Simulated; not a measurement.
**GaH₂+ (triplet): one geometry, many settings at angle H2–Ga1–H3 = 155.6°**

Aim: run GaH₂+ (triplet) at one geometry under a spread of methods and options, and see what each costs and gives.

Computed with an electronic-structure code, Gaussian basis. Level: the settings change from run to run.

9 further runs of the same task are left out: 6 that didn't finish, 3 set aside as unsound or not needed.

## (1) What is computed

The geometry derives from a PBE0/def2-TZVP stationary point (not a proven minimum). One angle is set to the value named; bond lengths are kept. No spin-orbit coupling is included. The filled d shell of Ga may be among the frozen orbitals whatever the setting's name suggests; the logs give the count.

3 atoms, charge 1, spin multiplicity 3.

Atoms are counted from 1 here; the program's logs count them from 0.

Bond lengths: Ga1–H2 1.768 Å, Ga1–H3 1.768 Å. Angles: H2–Ga1–H3 155.6°.

## (2) HF/def2-SVP

in.yaml

```yaml
crystal:
  periodic: [false, false, false]
  atoms:
    - {symbol: Ga, position_ang: [0.000000, 0.000000, -0.010500]}
    - {symbol: H, position_ang: [0.000000, 1.728224, 0.363155]}
    - {symbol: H, position_ang: [0.000000, -1.728224, 0.363155]}
basis:
  gaussian: {orbitals: def2-SVP, fitting: {mean_field: def2-universal-jkfit}, point_charges: [{charge: -0.50, position_ang: [2.817, 0.581, 0.297]}]}
total_charge: 1
magnetization: {spin_polarized: false, initial_magnetization: 2}
hamiltonian: {xc: hf}
output: {forces: true, orbitals: {seedname: orbitals}}
```

Started as:

```bash
$ dft run in.yaml --threads 1 --pin off --events-out ev --progress --plain --max-ram 2393MiB
```

What it wrote:

```text
Functional definition: HF
  name "HF"
  cite "Fock, Z. Phys. 61, 126 (1930) doi:10.1007/BF01340294"
  parent pbe
  exchange = exact_x
  correlation = 0
302 factors; integrals over basis functions are off by at most 4.6e-1 eV
mean field evaluation 1: about -52348.9349 eV, gradient 5.7e0 eV
mean field evaluation 2: about -52349.2707 eV, gradient 2.0e0 eV
mean field evaluation 4: about -52349.3634 eV, gradient 7.2e-1 eV
mean field evaluation 8: about -52349.3995 eV, gradient 1.5e-5 eV
mean field -52349.39951610 eV, -1923.8049485193 hartree, gradient 1.5e-5 eV, S^2 2.000000; 0 other end points of the search recorded, 0 dependent functions left out
the calculation of the forces begins
reference -52349.39951610 eV, -1923.8049485193 hartree; 17, 15 occupied and 25, 27 virtual orbitals, 302 factors
Total energy: -52349.39951610 eV, -1923.8049485193 hartree
Atom 0 at     0.000000     0.000000    -0.010500 Å, force     0.590922    -0.084667    -1.822839 eV/Å
Atom 1 at     0.000000     1.728224     0.363155 Å, force     0.208476     2.118726     0.961104 eV/Å
Atom 2 at     0.000000    -1.728224     0.363155 Å, force     0.185477    -1.845040     0.916988 eV/Å
Dipole moment:     0.218682     0.075992     0.216794 e Å
```

Run time: 0.91 s. Hardware: 1 thread of Intel Xeon at 2.50GHz, shared host.

## (3) CCSDT/def2-SVPD

in.yaml

```yaml
crystal:
  periodic: [false, false, false]
  atoms:
    - {symbol: Ga, position_ang: [0.000000, 0.000000, -0.010500]}
    - {symbol: H, position_ang: [0.000000, 1.728224, 0.363155]}
    - {symbol: H, position_ang: [0.000000, -1.728224, 0.363155]}
basis:
  gaussian: {orbitals: def2-SVPD}
total_charge: 1
magnetization: {spin_polarized: true, initial_magnetization: 2}
hamiltonian: {xc: {name: PBE0}}
correlation: {method: ccsdt, electrons: outside_noble_gas}
```

Same command.

What it wrote, shortened:

```text
Functional definition: PBE0
  name "PBE0"
  cite "Adamo & Barone, J. Chem. Phys. 110, 6158 (1999) doi:10.1063/1.478522"
  cite "Perdew, Burke & Ernzerhof, Phys. Rev. Lett. 77, 3865 (1996) doi:10.1103/PhysRevLett.77.3865"
  parent pbe
[...]
853 factors; integrals over basis functions are off by at most 1.4e-7 eV
[...]
mean field -52383.78608924 eV, -1925.0686317741 hartree, gradient 1.2e-6 eV, S^2 2.027859; 0 other end points of the search recorded, 0 dependent functions left out
14 core orbitals not correlated: weight in the atoms' cores, before any rotation towards them, 0.997 or more for the frozen orbitals, at most 0.002 for the correlated occupied ones
reference -52346.84272368 eV, -1923.7109881309 hartree; 3, 1 occupied and 37, 39 virtual orbitals, 853 factors
second order -1.02709419 eV of doubles, -0.11141067 eV of singles
cycle   1  -1.38799245 eV  change   -2.5e-1 eV  update   5.4e-2
[...]
cycle  15  -1.59743426 eV  change   -3.0e-7 eV  update   3.5e-7
Total energy: -52348.44015794 eV, -1923.7696927570 hartree
```

Run time: 12 s. Hardware: 1 thread of Intel Xeon at 2.50GHz, shared host.

From the report: ⟨S²⟩ of the determinant 2.028 (pure triplet: 2.00); correlation -1.5974 eV; T1 0.020; largest double amplitude 0.09. The orbitals are Kohn-Sham ones, so correlation energy and T1 don't compare with those on Hartree-Fock orbitals.

## (4) BCCD on ROHF/6-31G

in.yaml

```yaml
crystal:
  periodic: [false, false, false]
  atoms:
    - {symbol: Ga, position_ang: [0.000000, 0.000000, -0.010500]}
    - {symbol: H, position_ang: [0.000000, 1.728224, 0.363155]}
    - {symbol: H, position_ang: [0.000000, -1.728224, 0.363155]}
basis:
  gaussian: {orbitals: 6-31G}
total_charge: 1
magnetization: {spin_polarized: false, initial_magnetization: 2}
correlation: {method: bccd, electrons: outside_noble_gas}
scf: {omitted_lower_state_checks: [cluster_reference]}
```

Same command.

What it wrote, shortened:

```text
Functional definition: HF
  name "HF"
  cite "Fock, Z. Phys. 61, 126 (1930) doi:10.1007/BF01340294"
  parent pbe
[...]
316 factors; integrals over basis functions are off by at most 3.6e-4 eV
[...]
mean field -52344.51131671 eV, -1923.6253105051 hartree, gradient 4.2e-6 eV, S^2 2.000000; 0 other end points of the search recorded, 0 dependent functions left out
14 core orbitals not correlated: weight in the atoms' cores, before any rotation towards them, 0.994 or more for the frozen orbitals, at most 0.004 for the correlated occupied ones
reference -52344.51131671 eV, -1923.6253105051 hartree; 3, 1 occupied and 16, 18 virtual orbitals, 316 factors
second order -0.71570617 eV of doubles, -0.11169984 eV of singles
cycle   1  -1.16365435 eV  change   -3.3e-1 eV  update   7.6e-2
[...]
cycle  12  -1.39719166 eV  change   -2.1e-6 eV  update   1.5e-6
Total energy: -52345.90850838 eV, -1923.6766563518 hartree
Checks for a lower state left out: cluster_reference
```

It took 2.1 s on 1 thread of Intel Xeon at 2.50GHz, shared host.

From the report: correlation -1.3972 eV; largest double amplitude 0.13.

## (5) CCSDT(Q)/B on UHF/6-31G

in.yaml

```yaml
crystal:
  periodic: [false, false, false]
  atoms:
    - {symbol: Ga, position_ang: [0.000000, 0.000000, -0.010500]}
    - {symbol: H, position_ang: [0.000000, 1.728224, 0.363155]}
    - {symbol: H, position_ang: [0.000000, -1.728224, 0.363155]}
basis:
  gaussian: {orbitals: 6-31G}
total_charge: 1
magnetization: {spin_polarized: true, initial_magnetization: 2}
correlation: {method: ccsdt_q_b, electrons: outside_noble_gas, diis_vectors: 1}
```

Same command.

What it wrote:

```text
Functional definition: HF
  name "HF"
  cite "Fock, Z. Phys. 61, 126 (1930) doi:10.1007/BF01340294"
  parent pbe
  exchange = exact_x
  correlation = 0
522 factors; integrals over basis functions are off by at most 6.6e-8 eV
mean field evaluation 1: about -52344.2104 eV, gradient 5.5e0 eV
mean field evaluation 2: about -52344.2221 eV, gradient 5.5e0 eV
mean field evaluation 4: about -52344.8322 eV, gradient 1.6e0 eV
mean field evaluation 8: about -52344.8815 eV, gradient 2.1e-1 eV
mean field evaluation 16: about -52344.6562 eV, gradient 2.9e0 eV
mean field evaluation 32: about -52342.1400 eV, gradient 4.9e0 eV
mean field evaluation 64: about -52342.6311 eV, gradient 6.8e-1 eV
mean field -52344.88469734 eV, -1923.6390319900 hartree, gradient 6.8e-6 eV, S^2 2.119485; 4 other end points of the search recorded, 0 dependent functions left out
determinant -52344.88469734 eV, -1923.6390319900 hartree, with singles and doubles -52345.90761837 eV, -1923.6766236444 hartree
determinant -52342.64625163 eV, -1923.5567706275 hartree, with singles and doubles -52343.95856773 eV, -1923.6049973548 hartree
determinant -52342.17200885 eV, -1923.5393425268 hartree, with singles and doubles -52343.39546176 eV, -1923.5843035921 hartree
14 core orbitals not correlated: weight in the atoms' cores, before any rotation towards them, 0.994 or more for the frozen orbitals, at most 0.004 for the correlated occupied ones
reference -52344.88469734 eV, -1923.6390319900 hartree; 3, 1 occupied and 16, 18 virtual orbitals, 522 factors
second order -0.54053777 eV of doubles, -0.00000000 eV of singles
cycle   1  -0.75080130 eV  change   -2.1e-1 eV  update   6.1e-2
cycle   2  -0.97523505 eV  change   -2.2e-1 eV  update   4.0e-2
cycle   3  -1.02407022 eV  change   -4.9e-2 eV  update   1.6e-2
cycle   4  -1.04444087 eV  change   -2.0e-2 eV  update   7.7e-3
cycle   5  -1.04295886 eV  change    1.5e-3 eV  update   2.7e-3
cycle   6  -1.04106135 eV  change    1.9e-3 eV  update   1.5e-3
cycle   7  -1.04017675 eV  change    8.8e-4 eV  update   8.6e-4
cycle   8  -1.03922126 eV  change    9.6e-4 eV  update   6.0e-4
cycle   9  -1.03891484 eV  change    3.1e-4 eV  update   3.3e-4
cycle  10  -1.03876470 eV  change    1.5e-4 eV  update   2.0e-4
cycle  11  -1.03877116 eV  change   -6.5e-6 eV  update   1.1e-4
cycle  12  -1.03879378 eV  change   -2.3e-5 eV  update   6.9e-5
cycle  13  -1.03880820 eV  change   -1.4e-5 eV  update   4.3e-5
cycle  14  -1.03882063 eV  change   -1.2e-5 eV  update   3.1e-5
cycle  15  -1.03882522 eV  change   -4.6e-6 eV  update   2.2e-5
cycle  16  -1.03882943 eV  change   -4.2e-6 eV  update   1.7e-5
cycle  17  -1.03883040 eV  change   -9.7e-7 eV  update   1.1e-5
cycle  18  -1.03882978 eV  change    6.1e-7 eV  update   7.3e-6
cycle  19  -1.03882856 eV  change    1.2e-6 eV  update   4.3e-6
cycle  20  -1.03882733 eV  change    1.2e-6 eV  update   3.0e-6
cycle  21  -1.03882659 eV  change    7.5e-7 eV  update   2.1e-6
cycle  22  -1.03882600 eV  change    5.8e-7 eV  update   1.7e-6
cycle  23  -1.03882581 eV  change    2.0e-7 eV  update   1.2e-6
cycle  24  -1.03882595 eV  change   -1.4e-7 eV  update   8.6e-7
cycle  25  -1.03882616 eV  change   -2.1e-7 eV  update   5.3e-7
cycle  26  -1.03882646 eV  change   -3.0e-7 eV  update   3.6e-7
perturbative correction -0.00004015 eV, -0.0000014754 hartree
Total energy: -52345.92356395 eV, -1923.6772096337 hartree
```

Wall time 9 s (1 thread of Intel Xeon at 2.50GHz, shared host).

From the report: ⟨S²⟩ of the determinant 2.119 (pure triplet: 2.00); correlation -1.0389 eV; T1 0.039; largest double amplitude 0.13.

## (6) BCCD on UHF/6-31G

in.yaml, as its differences from that of step 5:

```diff
@@ -10,2 +10,3 @@
 magnetization: {spin_polarized: true, initial_magnetization: 2}
-correlation: {method: ccsdt_q_b, electrons: outside_noble_gas, diis_vectors: 1}
+correlation: {method: bccd, electrons: all}
+accuracy: high
```

Launched as before.

What it wrote, shortened:

```text
Functional definition: HF
  name "HF"
  cite "Fock, Z. Phys. 61, 126 (1930) doi:10.1007/BF01340294"
  parent pbe
[...]
514 factors; integrals over basis functions are off by at most 3.9e-9 eV
[...]
mean field -52344.88469738 eV, -1923.6390319916 hartree, gradient 7.8e-8 eV, S^2 2.119485; 4 other end points of the search recorded, 0 dependent functions left out
determinant -52344.88469738 eV, -1923.6390319916 hartree, with singles and doubles -52351.16891618 eV, -1923.8699727728 hartree
determinant -52342.64625169 eV, -1923.5567706296 hartree, with singles and doubles -52349.15757105 eV, -1923.7960572026 hartree
determinant -52342.17200890 eV, -1923.5393425287 hartree, with singles and doubles -52348.54179842 eV, -1923.7734279760 hartree
reference -52344.88469738 eV, -1923.6390319916 hartree; 17, 15 occupied and 16, 18 virtual orbitals, 514 factors
second order -6.47336886 eV of doubles, -0.00000000 eV of singles
cycle   1  -6.27756635 eV  change    6.7e-3 eV  update   7.8e-3
[...]
cycle  22  -6.26947981 eV  change   6.4e-10 eV  update   1.8e-9
Total energy: -52351.15417719 eV, -1923.8694311249 hartree
```

Run time: 13 s. Hardware: 1 thread of Intel Xeon at 2.50GHz, shared host.

From the report: ⟨S²⟩ of the determinant 2.119 (pure triplet: 2.00); correlation -6.2695 eV; largest double amplitude 0.13.

## (7) HF/def2-mTZVP

in.yaml, as its differences from that of step 6:

```diff
@@ -7,6 +7,8 @@
 basis:
-  gaussian: {orbitals: 6-31G}
+  gaussian: {orbitals: def2-mTZVP}
 total_charge: 1
 magnetization: {spin_polarized: true, initial_magnetization: 2}
-correlation: {method: bccd, electrons: all}
+hamiltonian: {xc: hf}
 accuracy: high
+scf: {lower_state_search: off}
+output: {orbitals: {seedname: orbitals}}
```

Launched as before.

What it wrote:

```text
Functional definition: HF
  name "HF"
  cite "Fock, Z. Phys. 61, 126 (1930) doi:10.1007/BF01340294"
  parent pbe
  exchange = exact_x
  correlation = 0
these checks for a lower state are left out or cut short: stability, starts, cluster_reference, orbital_swaps, neighbouring_geometries, increment
693 factors; integrals over basis functions are off by at most 4.3e-9 eV
mean field evaluation 1: about -52353.0543 eV, gradient 6.1e0 eV
mean field evaluation 2: about -52353.1314 eV, gradient 6.2e0 eV
mean field evaluation 4: about -52353.8199 eV, gradient 2.0e0 eV
mean field evaluation 8: about -52353.9007 eV, gradient 2.5e-1 eV
mean field evaluation 16: about -52353.9040 eV, gradient 8.9e-9 eV
mean field -52353.90402954 eV, -1923.9704863350 hartree, gradient 1.6e-8 eV, S^2 2.114967; 0 other end points of the search recorded, 0 dependent functions left out
reference -52353.90402954 eV, -1923.9704863350 hartree; 17, 15 occupied and 25, 27 virtual orbitals, 693 factors
Total energy: -52353.90402954 eV, -1923.9704863350 hartree
Checks for a lower state left out: stability, starts, cluster_reference, orbital_swaps, neighbouring_geometries, increment
```

It took 1.8 s on 1 thread of Intel Xeon at 2.50GHz, shared host.

From the report: ⟨S²⟩ of the determinant 2.115 (pure triplet: 2.00).

## (8) CISD/6-31G*

in.yaml

```yaml
crystal:
  periodic: [false, false, false]
  atoms:
    - {symbol: Ga, position_ang: [0.000000, 0.000000, -0.010500]}
    - {symbol: H, position_ang: [0.000000, 1.728224, 0.363155]}
    - {symbol: H, position_ang: [0.000000, -1.728224, 0.363155]}
basis:
  gaussian: {orbitals: "6-31G*"}
total_charge: 1
magnetization: {spin_polarized: false, initial_magnetization: 2}
correlation: {active_space: {ras: {orbitals: [1, 2, 22], electrons: 4, max_holes: 2, max_particles: 2}, fixed_orbitals: true}}
output: {forces: true}
```

Same command.

What it wrote, shortened:

```text
Functional definition: HF
  name "HF"
  cite "Fock, Z. Phys. 61, 126 (1930) doi:10.1007/BF01340294"
  parent pbe
[...]
375 factors; integrals over basis functions are off by at most 3.6e-4 eV
[...]
mean field -52345.83902493 eV, -1923.6741028820 hartree, gradient 2.9e-6 eV, S^2 2.000000; 0 other end points of the search recorded, 0 dependent functions left out
reference -52345.83902493 eV, -1923.6741028820 hartree; 17, 15 occupied and 22, 24 virtual orbitals, 375 factors
state -52347.37830862 eV, -1923.7306705143 hartree
[...]
Total energy: -52347.37830862 eV, -1923.7306705143 hartree
Atom 0 at     0.000000     0.000000    -0.010500 Å, force    -0.000000    -0.000000    -2.279196 eV/Å
Atom 1 at     0.000000     1.728224     0.363155 Å, force     0.000000     1.535017     1.139598 eV/Å
Atom 2 at     0.000000    -1.728224     0.363155 Å, force    -0.000000    -1.535017     1.139598 eV/Å
Dipole moment:    -0.000000    -0.000000     0.237813 e Å
```

It took 3.4 s on 1 thread of Intel Xeon at 2.50GHz, shared host.

From the report: 1,862 determinants.

## (9) CASCI(4,4)/6-31G

in.yaml

```yaml
crystal:
  periodic: [false, false, false]
  atoms:
    - {symbol: Ga, position_ang: [0.000000, 0.000000, -0.010500]}
    - {symbol: H, position_ang: [0.000000, 1.728224, 0.363155]}
    - {symbol: H, position_ang: [0.000000, -1.728224, 0.363155]}
basis:
  gaussian: {orbitals: 6-31G}
total_charge: 1
magnetization: {spin_polarized: false, initial_magnetization: 2}
correlation: {active_space: {window: {electrons: 4, orbitals: 4}, fixed_orbitals: true, states: [{multiplicity: 3, weights: [1, 1]}, {multiplicity: 5, weights: [1]}]}}
output: {forces: true}
```

Same command.

What it wrote, shortened:

```text
Functional definition: HF
  name "HF"
  cite "Fock, Z. Phys. 61, 126 (1930) doi:10.1007/BF01340294"
  parent pbe
[...]
522 factors; integrals over basis functions are off by at most 6.6e-8 eV
[...]
mean field -52344.51150189 eV, -1923.6253173104 hartree, gradient 4.2e-6 eV, S^2 2.000000; 0 other end points of the search recorded, 0 dependent functions left out
reference -52344.51150189 eV, -1923.6253173104 hartree; 17, 15 occupied and 16, 18 virtual orbitals, 522 factors
state -52344.67477586 eV, -1923.6313175180 hartree
state -52343.10489418 eV, -1923.5736254301 hartree
state -52339.06042407 eV, -1923.4249938952 hartree
[...]
Total energy: -52342.28003137 eV, -1923.5433122811 hartree
Atom 0 at     0.000000     0.000000    -0.010500 Å, force     0.000000    -0.000000    -1.290843 eV/Å
Atom 1 at     0.000000     1.728224     0.363155 Å, force     0.000000     2.036715     0.645421 eV/Å
Atom 2 at     0.000000    -1.728224     0.363155 Å, force    -0.000000    -2.036715     0.645421 eV/Å
Dipole moment:    -0.000000    -0.000000     0.147916 e Å
```

Wall time 2.6 s (1 thread of Intel Xeon at 2.50GHz, shared host).

From the report: 8 determinants; active occupations (of the averaged states) 1.61, 1.00, 0.72, 0.68.

## (10) CCSD(T)/6-31G

in.yaml

```yaml
crystal:
  periodic: [false, false, false]
  atoms:
    - {symbol: Ga, position_ang: [0.000000, 0.000000, -0.010500]}
    - {symbol: H, position_ang: [0.000000, 1.728224, 0.363155]}
    - {symbol: H, position_ang: [0.000000, -1.728224, 0.363155]}
basis:
  gaussian: {orbitals: 6-31G}
total_charge: 1
magnetization: {spin_polarized: false, initial_magnetization: 2}
hamiltonian: {xc: {name: B3LYP}}
correlation: {method: ccsd_t, electrons: all, diis_vectors: 1}
```

Same command.

What it wrote, shortened:

```text
Functional definition: B3LYP
  name "B3LYP"
  cite "Stephens, Devlin, Chabalowski & Frisch, J. Phys. Chem. 98, 11623 (1994) doi:10.1021/j100096a001"
  cite "Becke, Phys. Rev. A 38, 3098 (1988) doi:10.1103/PhysRevA.38.3098"
  cite "Lee, Yang & Parr, Phys. Rev. B 37, 785 (1988) doi:10.1103/PhysRevB.37.785"
  cite "Vosko, Wilk & Nusair, Can. J. Phys. 58, 1200 (1980) doi:10.1139/p80-159"
[...]
316 factors; integrals over basis functions are off by at most 3.6e-4 eV
[...]
mean field -52389.25565891 eV, -1925.2696347521 hartree, gradient 5.1e-7 eV, S^2 2.000000; 0 other end points of the search recorded, 0 dependent functions left out
[...]
reference -52344.22552424 eV, -1923.6148078256 hartree; 17, 15 occupied and 16, 18 virtual orbitals, 316 factors
second order -6.85123351 eV of doubles, -0.38114176 eV of singles
cycle   1  -6.52951989 eV  change    7.0e-1 eV  update   8.0e-2
[...]
cycle  19  -6.92856538 eV  change    2.6e-5 eV  update   2.2e-5
perturbative correction -0.12340018 eV, -0.0045348731 hartree
Total energy: -52351.27748981 eV, -1923.8739627800 hartree
```

Wall time 8 s (1 thread of Intel Xeon at 2.50GHz, shared host).

From the report: correlation -7.0520 eV; T1 0.018; largest double amplitude 0.13. The orbitals are Kohn-Sham ones, so correlation energy and T1 don't compare with those on Hartree-Fock orbitals.

## (11) All runs side by side

| level | correlated | functions | energy (eV) | time |
| --- | --- | --- | --- | --- |
| HF/def2-SVP (beside a point charge) |  | 42 | -52349.3995 | 0.91 s |
| CCSDT/def2-SVPD (on PBE0 orbitals) | outside noble gas | 54 | -52348.4402 | 12 s |
| BCCD on ROHF/6-31G | outside noble gas | 33 | -52345.9085 | 2.1 s |
| CCSDT(Q)/B on UHF/6-31G | outside noble gas | 33 | -52345.9236 | 9 s |
| BCCD on UHF/6-31G | all | 33 | -52351.1542 | 13 s |
| HF/def2-mTZVP |  | 42 | -52353.9040 | 1.8 s |
| CISD/6-31G* | outside noble gas | 39 | -52347.3783 | 3.4 s |
| CASCI(4,4)/6-31G (mean of several states) |  | 33 | -52342.2800 | 2.6 s |
| CCSD(T)/6-31G (on B3LYP orbitals) | all | 33 | -52351.2775 | 8 s |

## (12) What came out

| quantity | value |
| --- | --- |
| runs | 9 |
| quickest | HF/def2-SVP (beside a point charge), 0.91 s |
| slowest | BCCD on UHF/6-31G, 13 s |

What this shows: Total energies in different bases, with other cores or another treatment of relativity can't be set against each other. BCCD on UHF/6-31G took 14 times as long as HF/def2-SVP (beside a point charge); the jobs differ in more than the method.
